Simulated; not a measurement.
# ZnCd2O3: a trial structure relaxed, part 2 of 3

The task: take a trial cell of ZnCd2O3 to zero force and stress.

DFT PBE, scalar-relativistic, plane waves, PAW. Earlier steps stand in the parts before.

### Step 4. Coarse relaxation

input.yaml reads:

```yaml
crystal:
  lattice:
    - [3.48574774, 0.0, 0.0]
    - [-1.74287387, 3.01874609, 0.0]
    - [0.0, 0.0, 8.53830333]
  atoms:
    - { symbol: Zn, position: [0.33333333, 0.66666667, 0.33333333] }
    - { symbol: Cd, position: [0.0, 0.0, 0.0] }
    - { symbol: Cd, position: [0.66666667, 0.33333333, 0.66666667] }
    - { symbol: O, position: [0.0, 0.0, 0.75] }
    - { symbol: O, position: [0.66666667, 0.33333333, 0.41666667] }
    - { symbol: O, position: [0.33333333, 0.66666667, 0.08333333] }
basis:
  ecutwfc: 420
kpoints:
  mp_grid: { grid: [6, 6, 2] }
hamiltonian:
  xc: pbe
scf:
  occupations: { method: gaussian, width: 0.1 }
  lower_state_search: "off"
output:
  forces: true
  stress: true
  eigenvalues: true
relax:
  adjacent_minimum: "off"
  f_tol: 0.04
  max_steps: 70
  cell: { stress_tol: 0.4 }
```

Command:

```bash
$ dft run input.yaml --threads 1 --pin off --max-ram 2560MiB --backend cpu --events-out ev --progress --plain --runs-dir out
```

Output:

```text
Warning: RAYON_NUM_THREADS=1 ignored (pool sized by the plan → 1); use --threads N
Engine: dft, x86_64-unknown-linux-gnu
Pseudopotentials: kind: paw
Pseudopotential: Zn, paw, valence charge 12, recommended cutoff 420 eV (normal), Zn.paw
Pseudopotential: Cd, paw, valence charge 20, recommended cutoff 420 eV (normal), Cd.paw
Pseudopotential: O, paw, valence charge 6, recommended cutoff 420 eV (normal), O.paw
Functional definition: PBE
  parameter kappa = 0.804
  parameter beta = 0.06672455060314922
  exchange = pbe_x(kappa = kappa, mu = beta*pi^2/3)
  correlation = pbe_c(beta = beta)
Crystal: 6 atoms, lattice volume = 89.845 Å³
Basis set: ecut = 420 eV, 1739 PW (Γ), exchange–correlation on 48×48×120 points (8 copies of the dense FFT grid, shifted against one another)
Bands: 42, of which v1, the nominal top of the filled ones, is band 35 counted from 1 (34 counted from 0)
Symmetry: 6 space group operations
Space group: P3m1 (ITA 156), of the structure as read, at distance tolerance 4.5e-5 Å
k-points: 14 of 72 (time reversal used)
Non-local potential: Zn, projectors of the file, l = 0: 2, l = 1: 2, l = 2: 3, l = 3: 1
Non-local potential: Cd, projectors of the file, l = 0: 3, l = 1: 2, l = 2: 2, l = 3: 1
Non-local potential: O, projectors of the file, l = 0: 2, l = 1: 2, l = 2: 1
PAW form: soft (Blöchl's): semilocal exchange-correlation on the pseudo side does not see the compensation charge
PAW one-centre angular grid: Zn, 590 points (default); XC on 64 Gauss nodes
PAW one-centre angular grid: Cd, 590 points (default); XC on 64 Gauss nodes
PAW one-centre angular grid: O, 110 points (default); XC on 64 Gauss nodes
Initial density: superposition of atomic densities (neutral atoms: chi_scale 0, normalization atom), corrected by the library's trained network
Initial wavefunctions: pseudopotential atomic-orbital guess
Functional: x = pbe(κ = 0.804, μ = 0.2195149727645171), c = pbe(β = 0.06672455060314922)
SCF iter   1: F=—  HF=-21529.025051 eV  |F-HF|=—  |Δ(HF+E_count)|=         —  Δρ=2.52e-3  dr2=8.95e-3  ethr=1.77e-3  ⟨swp⟩=6.2  Hψ=2135  notcnv=0  defer=1
preconditioner: auto → LDOS  [insulator: Δε(μ)=1.295 eV  Ē_g=12.623 eV  σ=0.100 eV  W_gap=0.64  n_scr=36 (ndim 8)  ℏωp=28.8 eV  f_vac=0.096  D(μ)=0.49/eV (n_scr^D=2)  ε∞_Penn≈6.2  β→1.0]
SCF iter   2: F=—  HF=-21529.026599 eV  |F-HF|=—  |Δ(HF+E_count)|=   1.55e-3  Δρ=2.52e-3  dr2=5.01e-3  ethr=1.28e-5  ⟨swp⟩=2.0  Hψ=1079  notcnv=0  defer=2
SCF iter   3: F=—  HF=-21529.025608 eV  |F-HF|=—  |Δ(HF+E_count)|=   9.91e-4  Δρ=5.61e-4  dr2=2.92e-4  ethr=7.16e-6  ⟨swp⟩=2.0  Hψ=910  notcnv=0  defer=2
SCF iter   4: F=—  HF=-21529.025552 eV  |F-HF|=—  |Δ(HF+E_count)|=   5.59e-5  Δρ=2.66e-4  dr2=6.96e-5  ethr=4.17e-7  ⟨swp⟩=2.0  Hψ=910  notcnv=0  defer=2
SCF iter   5: F=—  HF=-21529.025396 eV  |F-HF|=—  |Δ(HF+E_count)|=   1.55e-4  Δρ=4.94e-5  dr2=1.43e-6  ethr=9.95e-8  ⟨swp⟩=2.0  Hψ=888  notcnv=0  defer=2
SCF iter   6: F=—  HF=-21529.025396 eV  |F-HF|=—  |Δ(HF+E_count)|=   6.69e-8  Δρ=1.72e-5  dr2=1.36e-7  ethr=2.04e-9  ⟨swp⟩=2.0  Hψ=903  notcnv=0  defer=2
SCF iter   7: F=-21529.025396 eV  HF=-21529.025396 eV  |F-HF|=7.16e-9  |Δ(HF+E_count)|=   2.92e-8  Δρ=5.67e-6  dr2=1.39e-8  ethr=1.43e-10  ⟨swp⟩=8.1  Hψ=2220  notcnv=0
SCF 1 converged in 7 iterations: F = -21529.025396 eV  dr2 = 1.39e-8
relax step   1: F+E_penalty+E_count = -21529.02539645 eV  Δ(F+E_penalty+E_count) = +0.000e0 eV  max|allowed force component| = 1.749e0 eV/Å  Δτ_max = 0.0000 Å  P = +4.460 GPa  Ω = 89.845 Å³  (7 SCF iters, dr2 threshold 1.00e-7 eV, accepted)
Crystal: 6 atoms, lattice volume = 92.770 Å³
Basis set: ecut = 420 eV, 1811 PW (Γ), exchange–correlation on 48×48×120 points (8 copies of the dense FFT grid, shifted against one another)
Initial density: handed on by an earlier stage of this run
Initial wavefunctions: those handed on with the density
iter 1 solved again at ethr=2.34e-4 eV; its pass at ethr=3.10e-3 eV (dr2=1.64e-1 eV) is discarded
SCF iter   1: F=—  HF=-21529.393405 eV  |F-HF|=—  |Δ(HF+E_count)|=         —  Δρ=1.47e-2  dr2=1.66e-1  ethr=2.34e-4  ⟨swp⟩=1.1  Hψ=2678  notcnv=0
preconditioner: auto → LDOS  [insulator: Δε(μ)=1.176 eV  Ē_g=12.393 eV  σ=0.100 eV  W_gap=0.64  n_scr=36 (ndim 8)  ℏωp=28.3 eV  f_vac=0.110  D(μ)=0.50/eV (n_scr^D=2)  ε∞_Penn≈6.2  β→1.0]
SCF iter   2: F=—  HF=-21529.433960 eV  |F-HF|=—  |Δ(HF+E_count)|=   4.06e-2  Δρ=1.30e-2  dr2=2.73e-1  ethr=2.34e-4  ⟨swp⟩=3.1  Hψ=1210  notcnv=0  defer=2
SCF iter   3: F=—  HF=-21529.353589 eV  |F-HF|=—  |Δ(HF+E_count)|=   8.04e-2  Δρ=1.97e-3  dr2=3.87e-3  ethr=2.34e-4  ⟨swp⟩=2.0  Hψ=1091  notcnv=0  defer=23
SCF iter   4: F=—  HF=-21529.353056 eV  |F-HF|=—  |Δ(HF+E_count)|=   5.32e-4  Δρ=1.11e-3  dr2=7.41e-4  ethr=5.52e-6  ⟨swp⟩=2.0  Hψ=908  notcnv=0  defer=24
SCF iter   5: F=—  HF=-21529.352844 eV  |F-HF|=—  |Δ(HF+E_count)|=   2.12e-4  Δρ=1.51e-4  dr2=1.33e-5  ethr=1.06e-6  ⟨swp⟩=2.0  Hψ=935  notcnv=0  defer=24
SCF iter   6: F=—  HF=-21529.352979 eV  |F-HF|=—  |Δ(HF+E_count)|=   1.34e-4  Δρ=5.98e-5  dr2=2.06e-6  ethr=1.90e-8  ⟨swp⟩=2.1  Hψ=940  notcnv=0  defer=24
SCF iter   7: F=-21529.352979 eV  HF=-21529.352979 eV  |F-HF|=1.98e-8  |Δ(HF+E_count)|=   1.30e-7  Δρ=1.54e-5  dr2=1.22e-7  ethr=8.57e-10  ⟨swp⟩=9.2  Hψ=2472  notcnv=0
SCF 2 converged in 7 iterations: F = -21529.352979 eV  dr2 = 1.22e-7
relax step   2: F+E_penalty+E_count = -21529.35297867 eV  Δ(F+E_penalty+E_count) = -3.276e-1 eV  max|allowed force component| = 6.961e-1 eV/Å  Δτ_max = 0.1422 Å  P = -0.949 GPa  Ω = 92.770 Å³  energy of the carried Pulay correction = -8.460e-3 eV  (7 SCF iters, dr2 threshold 6.00e-7 eV, accepted)
Crystal: 6 atoms, lattice volume = 91.445 Å³
iter 1 solved again at ethr=2.52e-5 eV; its pass at ethr=3.10e-3 eV (dr2=1.76e-2 eV) is discarded
SCF iter   1: F=—  HF=-21529.398014 eV  |F-HF|=—  |Δ(HF+E_count)|=         —  Δρ=5.56e-3  dr2=1.77e-2  ethr=2.52e-5  ⟨swp⟩=1.1  Hψ=2648  notcnv=0
preconditioner: auto → LDOS  [insulator: Δε(μ)=1.302 eV  Ē_g=12.496 eV  σ=0.100 eV  W_gap=0.64  n_scr=36 (ndim 8)  ℏωp=28.5 eV  f_vac=0.095  D(μ)=0.52/eV (n_scr^D=2)  ε∞_Penn≈6.2  β→1.0]
SCF iter   2: F=—  HF=-21529.399769 eV  |F-HF|=—  |Δ(HF+E_count)|=   1.75e-3  Δρ=3.54e-3  dr2=1.86e-2  ethr=2.52e-5  ⟨swp⟩=2.0  Hψ=1119  notcnv=0
SCF iter   3: F=—  HF=-21529.394115 eV  |F-HF|=—  |Δ(HF+E_count)|=   5.65e-3  Δρ=9.12e-4  dr2=9.19e-4  ethr=2.52e-5  ⟨swp⟩=2.0  Hψ=956  notcnv=0
SCF iter   4: F=—  HF=-21529.393912 eV  |F-HF|=—  |Δ(HF+E_count)|=   2.03e-4  Δρ=2.75e-4  dr2=4.93e-5  ethr=1.31e-6  ⟨swp⟩=2.0  Hψ=997  notcnv=0
SCF iter   5: F=—  HF=-21529.393985 eV  |F-HF|=—  |Δ(HF+E_count)|=   7.28e-5  Δρ=9.76e-5  dr2=5.23e-6  ethr=7.04e-8  ⟨swp⟩=2.0  Hψ=948  notcnv=0
SCF iter   6: F=-21529.393983 eV  HF=-21529.393983 eV  |F-HF|=1.44e-7  |Δ(HF+E_count)|=   1.47e-6  Δρ=1.85e-5  dr2=2.60e-7  ethr=8.57e-10  ⟨swp⟩=5.0  Hψ=2651  notcnv=0
SCF 3 converged in 6 iterations: F = -21529.393983 eV  dr2 = 2.60e-7
relax step   3: F+E_penalty+E_count = -21529.39398329 eV  Δ(F+E_penalty+E_count) = -4.100e-2 eV  max|allowed force component| = 1.616e-1 eV/Å  Δτ_max = 0.0711 Å  P = +0.191 GPa  Ω = 91.445 Å³  energy of the carried Pulay correction = -4.661e-3 eV  (6 SCF iters, dr2 threshold 6.00e-7 eV, accepted)
Crystal: 6 atoms, lattice volume = 91.601 Å³
Basis set: ecut = 420 eV, 1799 PW (Γ), exchange–correlation on 48×48×120 points (8 copies of the dense FFT grid, shifted against one another)
iter 1 solved again at ethr=4.15e-6 eV; its pass at ethr=3.10e-3 eV (dr2=2.91e-3 eV) is discarded
SCF iter   1: F=—  HF=-21529.398179 eV  |F-HF|=—  |Δ(HF+E_count)|=         —  Δρ=2.23e-3  dr2=3.26e-3  ethr=4.15e-6  ⟨swp⟩=2.0  Hψ=2533  notcnv=0
preconditioner: auto → LDOS  [insulator: Δε(μ)=1.327 eV  Ē_g=12.486 eV  σ=0.100 eV  W_gap=0.65  n_scr=36 (ndim 8)  ℏωp=28.5 eV  f_vac=0.097  D(μ)=0.52/eV (n_scr^D=2)  ε∞_Penn≈6.2  β→1.0]
SCF iter   2: F=—  HF=-21529.398479 eV  |F-HF|=—  |Δ(HF+E_count)|=   3.00e-4  Δρ=1.55e-3  dr2=3.74e-3  ethr=4.15e-6  ⟨swp⟩=2.0  Hψ=1009  notcnv=0
SCF iter   3: F=—  HF=-21529.397307 eV  |F-HF|=—  |Δ(HF+E_count)|=   1.17e-3  Δρ=3.47e-4  dr2=9.91e-5  ethr=4.15e-6  ⟨swp⟩=2.0  Hψ=925  notcnv=0
SCF iter   4: F=—  HF=-21529.397428 eV  |F-HF|=—  |Δ(HF+E_count)|=   1.20e-4  Δρ=1.14e-4  dr2=6.84e-6  ethr=1.42e-7  ⟨swp⟩=2.0  Hψ=959  notcnv=0
SCF iter   5: F=—  HF=-21529.397427 eV  |F-HF|=—  |Δ(HF+E_count)|=   1.01e-6  Δρ=3.22e-5  dr2=6.14e-7  ethr=9.77e-9  ⟨swp⟩=2.0  Hψ=924  notcnv=0
SCF iter   6: F=-21529.397426 eV  HF=-21529.397426 eV  |F-HF|=2.00e-9  |Δ(HF+E_count)|=   1.23e-7  Δρ=6.01e-6  dr2=1.63e-8  ethr=8.57e-10  ⟨swp⟩=5.2  Hψ=2277  notcnv=0
SCF 4 converged in 6 iterations: F = -21529.397426 eV  dr2 = 1.63e-8
relax step   4: F+E_penalty+E_count = -21529.39742646 eV  Δ(F+E_penalty+E_count) = -3.443e-3 eV  max|allowed force component| = 5.507e-2 eV/Å  Δτ_max = 0.0197 Å  P = -0.020 GPa  Ω = 91.601 Å³  energy of the carried Pulay correction = -5.112e-3 eV  (6 SCF iters, dr2 threshold 6.00e-7 eV, accepted)
Crystal: 6 atoms, lattice volume = 91.588 Å³
iter 1 solved again at ethr=5.08e-7 eV; its pass at ethr=3.10e-3 eV (dr2=3.56e-4 eV) is discarded
SCF iter   1: F=—  HF=-21529.397869 eV  |F-HF|=—  |Δ(HF+E_count)|=         —  Δρ=9.26e-4  dr2=3.79e-4  ethr=5.08e-7  ⟨swp⟩=2.0  Hψ=2518  notcnv=0
preconditioner: auto → LDOS  [insulator: Δε(μ)=1.328 eV  Ē_g=12.490 eV  σ=0.100 eV  W_gap=0.66  n_scr=36 (ndim 8)  ℏωp=28.5 eV  f_vac=0.096  D(μ)=0.52/eV (n_scr^D=2)  ε∞_Penn≈6.2  β→1.0]
SCF iter   2: F=—  HF=-21529.397825 eV  |F-HF|=—  |Δ(HF+E_count)|=   4.42e-5  Δρ=4.38e-4  dr2=1.48e-4  ethr=5.08e-7  ⟨swp⟩=2.0  Hψ=1051  notcnv=0
SCF iter   3: F=—  HF=-21529.397885 eV  |F-HF|=—  |Δ(HF+E_count)|=   5.96e-5  Δρ=6.31e-5  dr2=3.61e-6  ethr=2.11e-7  ⟨swp⟩=2.0  Hψ=1021  notcnv=0
SCF iter   4: F=—  HF=-21529.397884 eV  |F-HF|=—  |Δ(HF+E_count)|=   3.97e-7  Δρ=3.51e-5  dr2=1.34e-6  ethr=5.16e-9  ⟨swp⟩=2.1  Hψ=955  notcnv=0
SCF iter   5: F=-21529.397884 eV  HF=-21529.397884 eV  |F-HF|=6.08e-8  |Δ(HF+E_count)|=   3.56e-7  Δρ=8.85e-6  dr2=7.64e-8  ethr=2.71e-10  ⟨swp⟩=3.1  Hψ=2416  notcnv=0
SCF 5 converged in 5 iterations: F = -21529.397884 eV  dr2 = 7.64e-8
relax step   5: F+E_penalty+E_count = -21529.39788406 eV  Δ(F+E_penalty+E_count) = -4.576e-4 eV  max|allowed force component| = 1.409e-2 eV/Å  Δτ_max = 0.0064 Å  P = -0.014 GPa  Ω = 91.588 Å³  energy of the carried Pulay correction = -5.074e-3 eV  (5 SCF iters, dr2 threshold 1.90e-7 eV, accepted)
Initial wavefunctions: pseudopotential atomic-orbital guess (no wavefunctions were taken with the density)
iter 1 solved again at ethr=1.30e-7 eV; its pass at ethr=3.10e-3 eV (dr2=9.12e-5 eV) is discarded
SCF iter   1: F=—  HF=-21529.403679 eV  |F-HF|=—  |Δ(HF+E_count)|=         —  Δρ=2.82e-4  dr2=6.40e-6  ethr=1.30e-7  ⟨swp⟩=3.0  Hψ=3506  notcnv=0
preconditioner: auto → LDOS  [insulator: Δε(μ)=1.326 eV  Ē_g=12.490 eV  σ=0.100 eV  W_gap=0.65  n_scr=36 (ndim 8)  ℏωp=28.5 eV  f_vac=0.096  D(μ)=0.52/eV (n_scr^D=2)  ε∞_Penn≈6.2  β→1.0]
SCF iter   2: F=—  HF=-21529.404440 eV  |F-HF|=—  |Δ(HF+E_count)|=   7.61e-4  Δρ=1.10e-4  dr2=8.23e-6  ethr=9.15e-9  ⟨swp⟩=2.0  Hψ=987  notcnv=0
SCF iter   3: F=—  HF=-21529.404436 eV  |F-HF|=—  |Δ(HF+E_count)|=   4.14e-6  Δρ=3.73e-5  dr2=9.21e-7  ethr=9.15e-9  ⟨swp⟩=2.0  Hψ=966  notcnv=0
SCF iter   4: F=—  HF=-21529.404437 eV  |F-HF|=—  |Δ(HF+E_count)|=   1.66e-6  Δρ=7.55e-6  dr2=3.16e-8  ethr=1.32e-9  ⟨swp⟩=2.1  Hψ=951  notcnv=0
SCF iter   5: F=-21529.404437 eV  HF=-21529.404437 eV  |F-HF|=1.20e-9  |Δ(HF+E_count)|=   7.62e-8  Δρ=2.36e-6  dr2=3.22e-9  ethr=5.49e-12  ⟨swp⟩=3.1  Hψ=2343  notcnv=0
SCF 6 converged in 5 iterations: F = -21529.404437 eV  dr2 = 3.22e-9
relax step   6: F+E_penalty+E_count = -21529.40443747 eV  Δ(F+E_penalty+E_count) = -6.553e-3 eV  max|allowed force component| = 1.381e-2 eV/Å  Δτ_max = 0.0000 Å  P = +0.103 GPa  Ω = 91.588 Å³  stress off target by 1.59e-1 GPa  SCF on the basis re-selected at this cell (its energy is not comparable with the rows above)  (5 SCF iters)
basis re-selected at this cell: Δ(F+E_penalty+E_count) = -6.553e-3 eV, ΔP = +0.118 GPa vs the last step (what re-selecting the basis moved, of the pressure what is left beyond the Pulay correction that the steps carried, after the strain that the cell walked since its last selection, with what the two solves' SCF thresholds leave and, on support functions, any second-order correction that the steps lacked; it is no measure of the basis error at this ecutwfc). This SCF's stress stands 1.59e-1 GPa from its target on what of the cell is left free (relax.cell.stress_tol is 4.00e-1 GPa) and its largest allowed force component is 1.38e-2 eV/Å (relax.f_tol is 4.00e-2 eV/Å): within both
SCF converged after 5 iterations
Free energy (F): -21529.404437 eV
Harris-Foulkes:  -21529.404437 eV  (|F-HF|=1.20e-9)
Internal energy: -21529.401851 eV  (E = F + TS)
E sigma→0 (E₀):  -21529.403144 eV
Entropy (-TS):   -0.002586 eV (-0.431 meV/atom)
Fermi energy:    8.018784 eV
--- Per-component energies (eV) ---
  E_band       = -885.828764
  E_kinetic    = 1661.025843
  E_local      = -9510.276182  (includes V_loc(G=0)·N_el)
  E_nonlocal   = 833.930449
  E_hartree    = 4248.899697
  E_xc         = -708.455270
  E_vxc        = -773.017274  (∫ρ·V_xc dr)
  E_paw        = -10475.116410  (= ΣΔE_a)
  E_vpaw       = -1595.295462  (= ΣTr[D̂ρ^β])
  E_aug_tail   = 0.006842  (compensation charges beyond the density's cutoff)
  E_ewald      = -7579.416819
  E_smearing   = -0.002586  (= −TS)
  E_closure    = 0.000000  (closes the sum)
  Σ components = -21529.404437   (vs F -21529.404437, Δ=0.00e0)
--- Forces (eV/Å), atoms counted from 1 ---
  atom   1  Zn     0.00000000     0.00000000     0.00042429
  atom   2  Cd    -0.00000000     0.00000000    -0.01380535
  atom   3  Cd     0.00000000     0.00000000     0.01255186
  atom   4  O      0.00000000     0.00000000    -0.00133144
  atom   5  O      0.00000000    -0.00000000    -0.00677946
  atom   6  O     -0.00000000     0.00000000     0.00895012
  max |Σ_I F_I| component: 1.00e-5 eV/Å
--- Stress (GPa, compression-positive) ---
        0.075263      -0.000000      -0.000000
       -0.000000       0.075263      -0.000000
       -0.000000       0.000000       0.159477
  P = ⅓ Tr σ = 0.1033 GPa (1.033 kbar)
--- Band table (eV; the first three rows and the last of 14) ---
  k-point 0: bands = ["-92.2644", "-92.1504", "-53.3664", "-53.3664", "-53.3352", "-53.2519", "-53.2519", "-53.2249", "-9.0457", "-8.7355", "-8.6852", "0.9816", "1.0201", "1.0201", "1.1623", "1.1623", "1.3361", "1.7446", "1.7446", "1.9092", "1.9092", "2.7674", "2.8450", "2.8450", "3.5346", "3.5346", "4.7035", "4.9077", "7.3027", "7.3027", "7.5522", "7.5522", "7.8048", "7.9539", "7.9910", "7.9910", "11.1200", "11.4217", "15.4840", "16.3744", "19.8415", "19.8415"]
  k-point 1: bands = ["-92.2644", "-92.1504", "-53.3664", "-53.3664", "-53.3352", "-53.2519", "-53.2519", "-53.2249", "-9.0147", "-8.8278", "-8.6242", "0.9074", "1.0249", "1.0249", "1.1584", "1.1584", "1.4378", "1.7464", "1.7464", "1.9021", "1.9021", "2.8499", "2.8499", "3.0907", "3.5365", "3.5365", "3.6098", "6.3641", "6.4799", "7.2145", "7.2145", "7.7340", "7.7340", "7.8950", "7.8950", "9.3167", "9.5694", "12.5105", "14.6059", "17.7690", "19.1014", "19.8343"]
  k-point 2: bands = ["-92.2644", "-92.1503", "-53.3681", "-53.3668", "-53.3351", "-53.2536", "-53.2524", "-53.2247", "-8.9611", "-8.6882", "-8.6456", "1.0099", "1.1137", "1.1207", "1.1824", "1.2811", "1.4307", "1.6775", "1.7420", "1.8996", "1.9082", "2.8042", "2.8979", "2.9276", "3.5000", "3.5344", "4.8402", "4.9587", "6.5038", "6.7405", "6.9926", "7.0384", "7.4639", "7.8087", "7.8204", "9.3191", "11.6403", "12.2157", "15.9529", "16.5784", "18.0663", "18.8520"]
  k-point 13: bands = ["-92.2641", "-92.1500", "-53.3714", "-53.3709", "-53.3345", "-53.2570", "-53.2565", "-53.2241", "-8.6053", "-8.5546", "-8.5375", "1.1272", "1.2747", "1.3535", "1.5955", "1.6108", "1.6908", "1.7202", "1.8187", "2.1342", "2.3178", "3.0935", "3.2897", "3.3161", "3.5210", "3.7866", "4.1321", "4.4253", "4.6388", "5.8516", "6.0652", "6.2265", "6.5474", "6.5736", "6.6869", "13.9171", "14.2594", "14.3943", "14.7867", "15.2451", "15.4286", "16.6950"]
--- Relaxed structure (5 steps of the walk, 5 accepted, 1 SCFs on fresh bases) ---
  F+E_penalty+E_count = -21529.40443747 eV   max|allowed force component| = 1.381e-2 eV/Å   (the final SCF, on the basis selected at the relaxed cell)
  cell:  # Å, volume = 91.5876 Å³
    - [3.4832990473384857, -1.998529070816492e-34, 5.192485953900128e-18]
    - [-1.7416495236692429, 3.016625463973263, -2.5962429769500694e-18]
    - [1.2718941084564691e-17, -1.5665204671939264e-32, 8.716144426853958]
  atoms:
    - { symbol: Zn, position: [0.3333333333333332, 0.6666666666666664, 0.3321949274769743] }
    - { symbol: Cd, position: [1.2133441840504577e-18, 9.144523927532674e-34, 0.0066925159791225005] }
    - { symbol: Cd, position: [0.6666666666666665, 0.3333333333333332, 0.6523452782448811] }
    - { symbol: O, position: [7.959642049081382e-19, -4.465930290190363e-34, 0.7543903479574726] }
    - { symbol: O, position: [0.6666666666666665, 0.3333333333333332, 0.3974584663468683] }
    - { symbol: O, position: [0.3333333333333332, 0.6666666666666664, 0.10691846399468093] }
```

Run time: 64 s. Hardware: 1 thread of Intel Xeon at 2.50GHz (Skylake/Cascade Lake), shared host; peak memory 0.39 GiB.

The steps of the relaxation:

| step | E - E(step 1) (eV/cell) | largest force component (eV/Å) | pressure (GPa) | volume (Å³) |
| --- | --- | --- | --- | --- |
| 1 | 0.0000 | 1.7490 | 4.46 | 89.85 |
| 2 | -0.3276 | 0.6961 | -0.95 | 92.77 |
| 3 | -0.3686 | 0.1616 | 0.19 | 91.44 |
| 4 | -0.3720 | 0.0551 | -0.02 | 91.60 |
| 5 | -0.3725 | 0.0141 | -0.01 | 91.59 |
| 6 | -0.3790 | 0.0138 | 0.10 | 91.59 |

Step 1 is the start. Step 6 repeats the geometry before it on a plane-wave basis chosen anew for that cell, so its energy need not be comparable with the rows above.

|  | before | after | change |
| --- | --- | --- | --- |
| a (Å) | 3.486 | 3.483 | -0.1 % |
| b (Å) | 3.486 | 3.483 | -0.1 % |
| c (Å) | 8.538 | 8.716 | +2.1 % |
| volume (Å³/atom) | 14.97 | 15.26 | +1.9 % |
| shortest distance (Å) | 2.135 | 1.964 | -8.0 % |
| space group (0.01 Å) | P3m1 | P3m1 | same |

The run keeps the 6 symmetry operations of the start, so it could not have lowered the symmetry.

### Step 5. Spin check on a coarse mesh

input.yaml reads:

```yaml
crystal:
  lattice:
    - [3.4832990473, 0.0, 0.0]
    - [-1.7416495237, 3.016625464, 0.0]
    - [0.0, 0.0, 8.7161444269]
  atoms:
    - { symbol: Zn, position: [0.3333333333, 0.6666666667, 0.3321949275] }
    - { symbol: Cd, position: [0.0, 0.0, 0.006692516] }
    - { symbol: Cd, position: [0.6666666667, 0.3333333333, 0.6523452782] }
    - { symbol: O, position: [0.0, 0.0, 0.754390348], spin: 1.0 }
    - { symbol: O, position: [0.6666666667, 0.3333333333, 0.3974584663], spin: 1.0 }
    - { symbol: O, position: [0.3333333333, 0.6666666667, 0.106918464], spin: 1.0 }
basis:
  ecutwfc: 420
kpoints:
  mp_grid: { grid: [6, 6, 2] }
hamiltonian:
  xc: pbe
scf:
  occupations: { method: gaussian, width: 0.1 }
  lower_state_search: "off"
output:
  forces: true
  stress: true
  eigenvalues: true
  populations: true
magnetization:
  spin_polarized: true
```

Command:

```bash
$ dft run input.yaml --threads 1 --pin off --max-ram 2560MiB --backend cpu --events-out ev --progress --plain --runs-dir out
```

Output, cut to the lines that bear on the results:

```text
[...]
SCF converged after 19 iterations
Magnetization: 0.0000 μB (35.0000 up, 35.0000 down)
Absolute magnetization: 0.0000 μB (∫|ρ↑−ρ↓|, with the PAW one-centre terms)
Spin contamination: 0.0000 ħ² per cell (⟨S²⟩ above its minimum at these occupations)
[...]
       -0.000000       0.075263      -0.000000
       -0.000000      -0.000000       0.159447
  P = ⅓ Tr σ = 0.1033 GPa (1.033 kbar)
--- Band table (eV; the first three rows and the last of 28) ---
[...]
--- Löwdin populations: 6 sites ---
  site symbol       q [e]    m [muB]
     0     Zn     10.6074     0.0000
     1     Cd     18.6137    -0.0000
     2     Cd     18.6347     0.0000
     3      O      7.1840    -0.0000
     4      O      7.1841    -0.0000
     5      O      7.2040     0.0000
  spilling = 0.008174 (of n_electrons = 70.000000)
```

Run time: 39 s. Hardware: 1 thread of Intel Xeon at 2.50GHz (Skylake/Cascade Lake), shared host; peak memory 0.41 GiB.

Per atom:

| atom | Löwdin electrons |
| --- | --- |
| Zn1 | 10.61 |
| Cd2 | 18.61 |
| Cd3 | 18.63 |
| O4 | 7.18 |
| O5 | 7.18 |
| O6 | 7.20 |

The Löwdin counts miss 0.57 of the 70 electrons, which the atomic orbitals do not span, so they are no charges.

The same cell is solved with trial moments on O. The largest site moment that stays is 0.00 μB and the cell's total 0.00 μB. The workflow keeps spin only above 0.25 μB on a site, so the next run goes without spin.

[end of part 2 of 3]
